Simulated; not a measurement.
# CH5FSiZn: Born-Oppenheimer dynamics

What does CH5FSiZn do in its first 10 fs with a Langevin thermostat, with the temperature set to 300 K?

Computed with an electronic-structure code, Gaussian basis. Level: revPBE/def2-SVP with D3(BJ) dispersion.

## Step 1: The geometry

An earlier PBE0-D4 in a triple-zeta def2 set relaxation fixed the geometry.

SMILES `C[SiH2][Zn][F]`, 9 atoms, charge 0, spin multiplicity 1.

Atoms are counted from 1 here; the program's logs count them from 0.

Bond lengths: C1–Si2 1.880 Å, C1–H5 1.092 Å, C1–H6 1.092 Å, C1–H7 1.092 Å, Si2–Zn3 2.342 Å, Si2–H8 1.491 Å, Si2–H9 1.491 Å, Zn3–F4 1.764 Å. Angles: Si2–C1–H5 111.0°, Si2–C1–H6 110.1°, Si2–C1–H7 111.1°, H5–C1–H6 108.2°, H5–C1–H7 108.1°, H6–C1–H7 108.2°, C1–Si2–Zn3 113.1°, C1–Si2–H8 109.8°, C1–Si2–H9 109.9°, Zn3–Si2–H8 108.5°, Zn3–Si2–H9 108.5°, H8–Si2–H9 106.9°, Si2–Zn3–F4 179.8°.

## Step 2: The run

File in.yaml:

```yaml
crystal:
  periodic: [false, false, false]
  atoms:
    - {symbol: C, position_ang: [-0.696531, 1.088526, -0.513400]}
    - {symbol: Si, position_ang: [-0.095835, -0.192940, 0.723465]}
    - {symbol: Zn, position_ang: [1.451353, -1.696106, -0.189435]}
    - {symbol: F, position_ang: [2.615794, -2.825234, -0.883572]}
    - {symbol: H, position_ang: [-1.190736, 0.612441, -1.362508]}
    - {symbol: H, position_ang: [-1.411586, 1.763361, -0.037352]}
    - {symbol: H, position_ang: [0.133829, 1.685877, -0.894824]}
    - {symbol: H, position_ang: [-1.254500, -0.968931, 1.250643]}
    - {symbol: H, position_ang: [0.536712, 0.486709, 1.889884]}
basis:
  gaussian: {orbitals: def2-SVP}
hamiltonian: {xc: {name: revPBE}, dispersion: d3bj}
md: {timestep: 0.5 fs, n_steps: 20, ensemble: nvt_langevin, temperature: 300, initial_velocities: maxwell_boltzmann, friction: 0.01, seed: 68}
```

Run with:

```
dft run in.yaml --threads 4 --pin off --events-out ev --progress --plain --max-ram 10444MiB
```

The program printed:

```text
Functional definition: revPBE
  name "revPBE"
  cite "Zhang & Yang, Phys. Rev. Lett. 80, 890 (1998) doi:10.1103/PhysRevLett.80.890"
  cite "Perdew, Burke & Ernzerhof, Phys. Rev. Lett. 77, 3865 (1996) doi:10.1103/PhysRevLett.77.3865"
  parameter kappa = 1.245
  parameter beta = 0.06672455060314922
  exchange = pbe_x(kappa = kappa, mu = beta*pi^2/3)
  correlation = pbe_c(beta = beta)
1150 factors; their error is unknown
mean field evaluation 1: about -60103.5630 eV, gradient 7.8e1 eV
mean field evaluation 2: about -60015.5705 eV, gradient 2.3e2 eV
mean field evaluation 4: about -60114.6968 eV, gradient 1.8e1 eV
mean field evaluation 8: about -60115.2076 eV, gradient 9.8e-2 eV
mean field evaluation 16: about -60115.1338 eV, gradient 9.9e-6 eV
mean field -60115.13377341 eV, -2209.1904186717 hartree, gradient 1.0e-5 eV, S^2 0.000000; 0 other end points of the search recorded, 0 dependent functions left out
the calculation of the forces begins
reference -60115.13383703 eV, -2209.1904210097 hartree; 32, 32 occupied and 70, 70 virtual orbitals, 1150 factors
md step     0: t =     0.00 fs  T =   266.7 K  F+E_penalty+E_count = -60115.53898268 eV  E_kin = 0.310224 eV  (27 SCF iters)
these checks for a lower state are left out or cut short: starts, cluster_reference, orbital_swaps, neighbouring_geometries, increment
1150 factors; their error is unknown
mean field -60115.13342780 eV, -2209.1904059709 hartree, gradient 1.6e-5 eV, S^2 0.000000; 0 other end points of the search recorded, 0 dependent functions left out
the calculation of the forces begins
reference -60115.13349140 eV, -2209.1904083080 hartree; 32, 32 occupied and 70, 70 virtual orbitals, 1150 factors
md step     1: t =     0.50 fs  T =   263.0 K  F+E_penalty+E_count = -60115.53910014 eV  E_kin = 0.305923 eV  (30 SCF iters)
these checks for a lower state are left out or cut short: starts, cluster_reference, orbital_swaps, neighbouring_geometries, increment
1150 factors; their error is unknown
mean field -60115.12737431 eV, -2209.1901835090 hartree, gradient 1.6e-5 eV, S^2 0.000000; 0 other end points of the search recorded, 0 dependent functions left out
the calculation of the forces begins
reference -60115.12743787 eV, -2209.1901858450 hartree; 32, 32 occupied and 70, 70 virtual orbitals, 1150 factors
md step     2: t =     1.00 fs  T =   250.7 K  F+E_penalty+E_count = -60115.53346983 eV  E_kin = 0.291660 eV  (30 SCF iters)
these checks for a lower state are left out or cut short: starts, cluster_reference, orbital_swaps, neighbouring_geometries, increment
1150 factors; their error is unknown
mean field evaluation 32: about -60115.1895 eV, gradient 6.7e-1 eV
mean field -60115.11707738 eV, -2209.1898051039 hartree, gradient 1.6e-5 eV, S^2 0.000000; 0 other end points of the search recorded, 0 dependent functions left out
the calculation of the forces begins
reference -60115.11714092 eV, -2209.1898074390 hartree; 32, 32 occupied and 70, 70 virtual orbitals, 1150 factors
md step     3: t =     1.50 fs  T =   264.3 K  F+E_penalty+E_count = -60115.52348645 eV  E_kin = 0.307501 eV  (30 SCF iters)
these checks for a lower state are left out or cut short: starts, cluster_reference, orbital_swaps, neighbouring_geometries, increment
1150 factors; their error is unknown
mean field -60115.10339354 eV, -2209.1893022320 hartree, gradient 1.6e-5 eV, S^2 0.000000; 0 other end points of the search recorded, 0 dependent functions left out
the calculation of the forces begins
reference -60115.10345706 eV, -2209.1893045662 hartree; 32, 32 occupied and 70, 70 virtual orbitals, 1150 factors
md step     4: t =     2.00 fs  T =   263.2 K  F+E_penalty+E_count = -60115.51003408 eV  E_kin = 0.306160 eV  (30 SCF iters)
these checks for a lower state are left out or cut short: starts, cluster_reference, orbital_swaps, neighbouring_geometries, increment
1150 factors; their error is unknown
mean field -60115.08643823 eV, -2209.1886791358 hartree, gradient 1.6e-5 eV, S^2 0.000000; 0 other end points of the search recorded, 0 dependent functions left out
the calculation of the forces begins
reference -60115.08650172 eV, -2209.1886814692 hartree; 32, 32 occupied and 70, 70 virtual orbitals, 1150 factors
md step     5: t =     2.50 fs  T =   245.0 K  F+E_penalty+E_count = -60115.49325431 eV  E_kin = 0.284970 eV  (30 SCF iters)
these checks for a lower state are left out or cut short: starts, cluster_reference, orbital_swaps, neighbouring_geometries, increment
1150 factors; their error is unknown
mean field -60115.06767165 eV, -2209.1879894767 hartree, gradient 1.7e-5 eV, S^2 0.000000; 0 other end points of the search recorded, 0 dependent functions left out
the calculation of the forces begins
reference -60115.06773512 eV, -2209.1879918093 hartree; 32, 32 occupied and 70, 70 virtual orbitals, 1150 factors
md step     6: t =     3.00 fs  T =   237.4 K  F+E_penalty+E_count = -60115.47464733 eV  E_kin = 0.276187 eV  (30 SCF iters)
these checks for a lower state are left out or cut short: starts, cluster_reference, orbital_swaps, neighbouring_geometries, increment
1150 factors; their error is unknown
mean field evaluation 64: about -60115.0500 eV, gradient 5.2e-4 eV
mean field -60115.04995837 eV, -2209.1873385256 hartree, gradient 1.7e-5 eV, S^2 0.000000; 0 other end points of the search recorded, 0 dependent functions left out
the calculation of the forces begins
reference -60115.05002183 eV, -2209.1873408577 hartree; 32, 32 occupied and 70, 70 virtual orbitals, 1150 factors
md step     7: t =     3.50 fs  T =   215.5 K  F+E_penalty+E_count = -60115.45707821 eV  E_kin = 0.250655 eV  (30 SCF iters)
these checks for a lower state are left out or cut short: starts, cluster_reference, orbital_swaps, neighbouring_geometries, increment
1150 factors; their error is unknown
mean field -60115.03288297 eV, -2209.1867110165 hartree, gradient 1.7e-5 eV, S^2 0.000000; 0 other end points of the search recorded, 0 dependent functions left out
the calculation of the forces begins
reference -60115.03294642 eV, -2209.1867133480 hartree; 32, 32 occupied and 70, 70 virtual orbitals, 1150 factors
md step     8: t =     4.00 fs  T =   195.8 K  F+E_penalty+E_count = -60115.44016714 eV  E_kin = 0.227799 eV  (30 SCF iters)
these checks for a lower state are left out or cut short: starts, cluster_reference, orbital_swaps, neighbouring_geometries, increment
1150 factors; their error is unknown
mean field -60115.01706054 eV, -2209.1861295528 hartree, gradient 1.7e-5 eV, S^2 0.000000; 0 other end points of the search recorded, 0 dependent functions left out
the calculation of the forces begins
reference -60115.01712397 eV, -2209.1861318837 hartree; 32, 32 occupied and 70, 70 virtual orbitals, 1150 factors
md step     9: t =     4.50 fs  T =   185.0 K  F+E_penalty+E_count = -60115.42454410 eV  E_kin = 0.215234 eV  (30 SCF iters)
these checks for a lower state are left out or cut short: starts, cluster_reference, orbital_swaps, neighbouring_geometries, increment
1150 factors; their error is unknown
mean field -60115.00458085 eV, -2209.1856709327 hartree, gradient 1.7e-5 eV, S^2 0.000000; 0 other end points of the search recorded, 0 dependent functions left out
the calculation of the forces begins
reference -60115.00464427 eV, -2209.1856732633 hartree; 32, 32 occupied and 70, 70 virtual orbitals, 1150 factors
md step    10: t =     5.00 fs  T =   169.6 K  F+E_penalty+E_count = -60115.41227742 eV  E_kin = 0.197352 eV  (30 SCF iters)
these checks for a lower state are left out or cut short: starts, cluster_reference, orbital_swaps, neighbouring_geometries, increment
1150 factors; their error is unknown
mean field -60114.99553209 eV, -2209.1853383967 hartree, gradient 1.7e-5 eV, S^2 0.000000; 0 other end points of the search recorded, 0 dependent functions left out
the calculation of the forces begins
reference -60114.99559550 eV, -2209.1853407271 hartree; 32, 32 occupied and 70, 70 virtual orbitals, 1150 factors
md step    11: t =     5.50 fs  T =   148.6 K  F+E_penalty+E_count = -60115.40346287 eV  E_kin = 0.172833 eV  (30 SCF iters)
these checks for a lower state are left out or cut short: starts, cluster_reference, orbital_swaps, neighbouring_geometries, increment
1150 factors; their error is unknown
mean field evaluation 96: about -60115.0616 eV, gradient 1.0e-3 eV
mean field -60114.98831372 eV, -2209.1850731266 hartree, gradient 1.7e-5 eV, S^2 0.000000; 0 other end points of the search recorded, 0 dependent functions left out
the calculation of the forces begins
reference -60114.98837713 eV, -2209.1850754569 hartree; 32, 32 occupied and 70, 70 virtual orbitals, 1150 factors
md step    12: t =     6.00 fs  T =   155.5 K  F+E_penalty+E_count = -60115.39651485 eV  E_kin = 0.180847 eV  (30 SCF iters)
these checks for a lower state are left out or cut short: starts, cluster_reference, orbital_swaps, neighbouring_geometries, increment
1150 factors; their error is unknown
mean field -60114.98140901 eV, -2209.1848193831 hartree, gradient 1.7e-5 eV, S^2 0.000000; 0 other end points of the search recorded, 0 dependent functions left out
the calculation of the forces begins
reference -60114.98147242 eV, -2209.1848217134 hartree; 32, 32 occupied and 70, 70 virtual orbitals, 1150 factors
md step    13: t =     6.50 fs  T =   139.1 K  F+E_penalty+E_count = -60115.38994575 eV  E_kin = 0.161799 eV  (30 SCF iters)
these checks for a lower state are left out or cut short: starts, cluster_reference, orbital_swaps, neighbouring_geometries, increment
1150 factors; their error is unknown
mean field -60114.97366994 eV, -2209.1845349775 hartree, gradient 1.7e-5 eV, S^2 0.000000; 0 other end points of the search recorded, 0 dependent functions left out
the calculation of the forces begins
reference -60114.97373335 eV, -2209.1845373078 hartree; 32, 32 occupied and 70, 70 virtual orbitals, 1150 factors
md step    14: t =     7.00 fs  T =   135.6 K  F+E_penalty+E_count = -60115.38258482 eV  E_kin = 0.157752 eV  (30 SCF iters)
these checks for a lower state are left out or cut short: starts, cluster_reference, orbital_swaps, neighbouring_geometries, increment
1150 factors; their error is unknown
mean field -60114.96455996 eV, -2209.1842001920 hartree, gradient 1.7e-5 eV, S^2 0.000000; 0 other end points of the search recorded, 0 dependent functions left out
the calculation of the forces begins
reference -60114.96462337 eV, -2209.1842025222 hartree; 32, 32 occupied and 70, 70 virtual orbitals, 1150 factors
md step    15: t =     7.50 fs  T =   120.8 K  F+E_penalty+E_count = -60115.37384720 eV  E_kin = 0.140544 eV  (30 SCF iters)
these checks for a lower state are left out or cut short: starts, cluster_reference, orbital_swaps, neighbouring_geometries, increment
1150 factors; their error is unknown
mean field evaluation 128: about -60114.9550 eV, gradient 1.6e-5 eV
mean field -60114.95499362 eV, -2209.1838486355 hartree, gradient 1.6e-5 eV, S^2 0.000000; 0 other end points of the search recorded, 0 dependent functions left out
the calculation of the forces begins
reference -60114.95505703 eV, -2209.1838509658 hartree; 32, 32 occupied and 70, 70 virtual orbitals, 1150 factors
md step    16: t =     8.00 fs  T =   110.3 K  F+E_penalty+E_count = -60115.36459221 eV  E_kin = 0.128334 eV  (30 SCF iters)
these checks for a lower state are left out or cut short: starts, cluster_reference, orbital_swaps, neighbouring_geometries, increment
1150 factors; their error is unknown
mean field -60114.94724245 eV, -2209.1835637854 hartree, gradient 1.6e-5 eV, S^2 0.000000; 0 other end points of the search recorded, 0 dependent functions left out
the calculation of the forces begins
reference -60114.94730587 eV, -2209.1835661159 hartree; 32, 32 occupied and 70, 70 virtual orbitals, 1150 factors
md step    17: t =     8.50 fs  T =   101.5 K  F+E_penalty+E_count = -60115.35707771 eV  E_kin = 0.118115 eV  (30 SCF iters)
these checks for a lower state are left out or cut short: starts, cluster_reference, orbital_swaps, neighbouring_geometries, increment
1150 factors; their error is unknown
mean field -60114.94294857 eV, -2209.1834059880 hartree, gradient 1.6e-5 eV, S^2 0.000000; 0 other end points of the search recorded, 0 dependent functions left out
the calculation of the forces begins
reference -60114.94301198 eV, -2209.1834083186 hartree; 32, 32 occupied and 70, 70 virtual orbitals, 1150 factors
1150 factors; their error is unknown
mean field evaluation 160: about -60114.9429 eV, gradient 2.2e-3 eV
mean field -60114.94294857 eV, -2209.1834059880 hartree, gradient 1.6e-5 eV, S^2 0.000000; 1 other end points of the search recorded, 0 dependent functions left out
the calculation of the forces begins
reference -60114.94301198 eV, -2209.1834083186 hartree; 32, 32 occupied and 70, 70 virtual orbitals, 1150 factors
md step    18: t =     9.00 fs  T =   103.9 K  F+E_penalty+E_count = -60115.35299024 eV  E_kin = 0.120891 eV  (29 SCF iters)
these checks for a lower state are left out or cut short: starts, cluster_reference, orbital_swaps, neighbouring_geometries, increment
1150 factors; their error is unknown
mean field -60114.94106318 eV, -2209.1833367013 hartree, gradient 1.5e-5 eV, S^2 0.000000; 0 other end points of the search recorded, 0 dependent functions left out
the calculation of the forces begins
reference -60114.94112660 eV, -2209.1833390318 hartree; 32, 32 occupied and 70, 70 virtual orbitals, 1150 factors
md step    19: t =     9.50 fs  T =   120.1 K  F+E_penalty+E_count = -60115.35129411 eV  E_kin = 0.139750 eV  (30 SCF iters)
these checks for a lower state are left out or cut short: starts, cluster_reference, orbital_swaps, neighbouring_geometries, increment
1150 factors; their error is unknown
mean field -60114.94064964 eV, -2209.1833215040 hartree, gradient 1.5e-5 eV, S^2 0.000000; 0 other end points of the search recorded, 0 dependent functions left out
the calculation of the forces begins
reference -60114.94071305 eV, -2209.1833238343 hartree; 32, 32 occupied and 70, 70 virtual orbitals, 1150 factors
1150 factors; their error is unknown
mean field evaluation 192: about -60114.9406 eV, gradient 2.5e-2 eV
mean field -60114.94064964 eV, -2209.1833215040 hartree, gradient 1.5e-5 eV, S^2 0.000000; 1 other end points of the search recorded, 0 dependent functions left out
the calculation of the forces begins
reference -60114.94071305 eV, -2209.1833238343 hartree; 32, 32 occupied and 70, 70 virtual orbitals, 1150 factors
md step    20: t =    10.00 fs  T =   124.6 K  F+E_penalty+E_count = -60115.35103745 eV  E_kin = 0.144967 eV  (29 SCF iters)
Total energy: -60115.35110085 eV, -2209.1984053079 hartree
Atom 0 at    -0.719063     1.031943    -0.516193 Å, force     0.432850    -0.111019    -0.069326 eV/Å
Atom 1 at    -0.098868    -0.205276     0.724443 Å, force    -1.211294    -1.158983     0.610518 eV/Å
Atom 2 at     1.449079    -1.679953    -0.184404 Å, force     0.259545    -0.091838    -0.094099 eV/Å
Atom 3 at     2.611835    -2.814180    -0.905035 Å, force    -0.060687     0.031042     0.033871 eV/Å
Atom 4 at    -1.143548     0.570072    -1.410361 Å, force    -0.278890    -0.213080    -0.318364 eV/Å
Atom 5 at    -1.333788     1.849818    -0.153085 Å, force    -0.557964     0.345376     0.369629 eV/Å
Atom 6 at     0.238053     1.447145    -0.786930 Å, force     0.824434     0.916941    -0.776957 eV/Å
Atom 7 at    -1.318562    -1.081819     1.096195 Å, force     0.474700     0.164499     0.136637 eV/Å
Atom 8 at     0.381700     0.451616     1.980555 Å, force     0.117307     0.117062     0.108090 eV/Å
Dipole moment:    -0.287003     0.437734     0.070577 e Å
```

Run time: 8.5 s. Hardware: 4 threads of AMD EPYC 9R45, shared host.

## Step 3: The trajectory

Step by step, with energies from the first frame:

| time (fs) | T (K) | potential (meV) | Si2–H8 (Å) |
| --- | --- | --- | --- |
| 0.0 | 267 | 0.0 | 1.491 |
| 0.5 | 263 | -0.1 | 1.484 |
| 1.0 | 251 | 5.5 | 1.477 |
| 1.5 | 264 | 15.5 | 1.473 |
| 2.0 | 263 | 28.9 | 1.472 |
| 2.5 | 245 | 45.7 | 1.474 |
| 3.0 | 237 | 64.3 | 1.476 |
| 3.5 | 215 | 81.9 | 1.481 |
| 4.0 | 196 | 98.8 | 1.486 |
| 4.5 | 185 | 114.4 | 1.493 |
| 5.0 | 170 | 126.7 | 1.500 |
| 5.5 | 149 | 135.5 | 1.508 |
| 6.0 | 155 | 142.5 | 1.516 |
| 6.5 | 139 | 149.0 | 1.522 |
| 7.0 | 136 | 156.4 | 1.527 |
| 7.5 | 121 | 165.1 | 1.532 |
| 8.0 | 110 | 174.4 | 1.535 |
| 8.5 | 102 | 181.9 | 1.539 |
| 9.0 | 104 | 186.0 | 1.542 |
| 9.5 | 120 | 187.7 | 1.545 |
| 10.0 | 125 | 187.9 | 1.547 |

Positions (Å) and forces (eV/Å) at 10.0 fs:

```xyz
9

C    -0.719    1.032   -0.516    0.433   -0.111   -0.069
Si   -0.099   -0.205    0.724   -1.211   -1.159    0.611
Zn    1.449   -1.680   -0.184    0.260   -0.092   -0.094
F     2.612   -2.814   -0.905   -0.061    0.031    0.034
H    -1.144    0.570   -1.410   -0.279   -0.213   -0.318
H    -1.334    1.850   -0.153   -0.558    0.345    0.370
H     0.238    1.447   -0.787    0.824    0.917   -0.777
H    -1.319   -1.082    1.096    0.475    0.164    0.137
H     0.382    0.452    1.981    0.117    0.117    0.108
```

## Step 4: Outcome

| quantity | value |
| --- | --- |
| length | 20 steps of 0.5 fs |
| temperature, first and last frame | 267, 125 K |
| temperature, second half | mean 130 K, from 102 to 170 K |
| swing of the potential | 188 meV |
| range of Si2–H8 | 1.472 to 1.547 Å |

In words: From 267 K at the start the temperature swings between 102 and 267 K: with 9 atoms it has no steady value yet; energy flows between kinetic and potential parts, and any thermostat adds or takes heat. The first value differs from the one set because the log counts other degrees of freedom than the draw of velocities did. Si2–H8 swings as far as any bond, by 0.07 Å; no bond breaks. A run of 10 fs gives no averages.
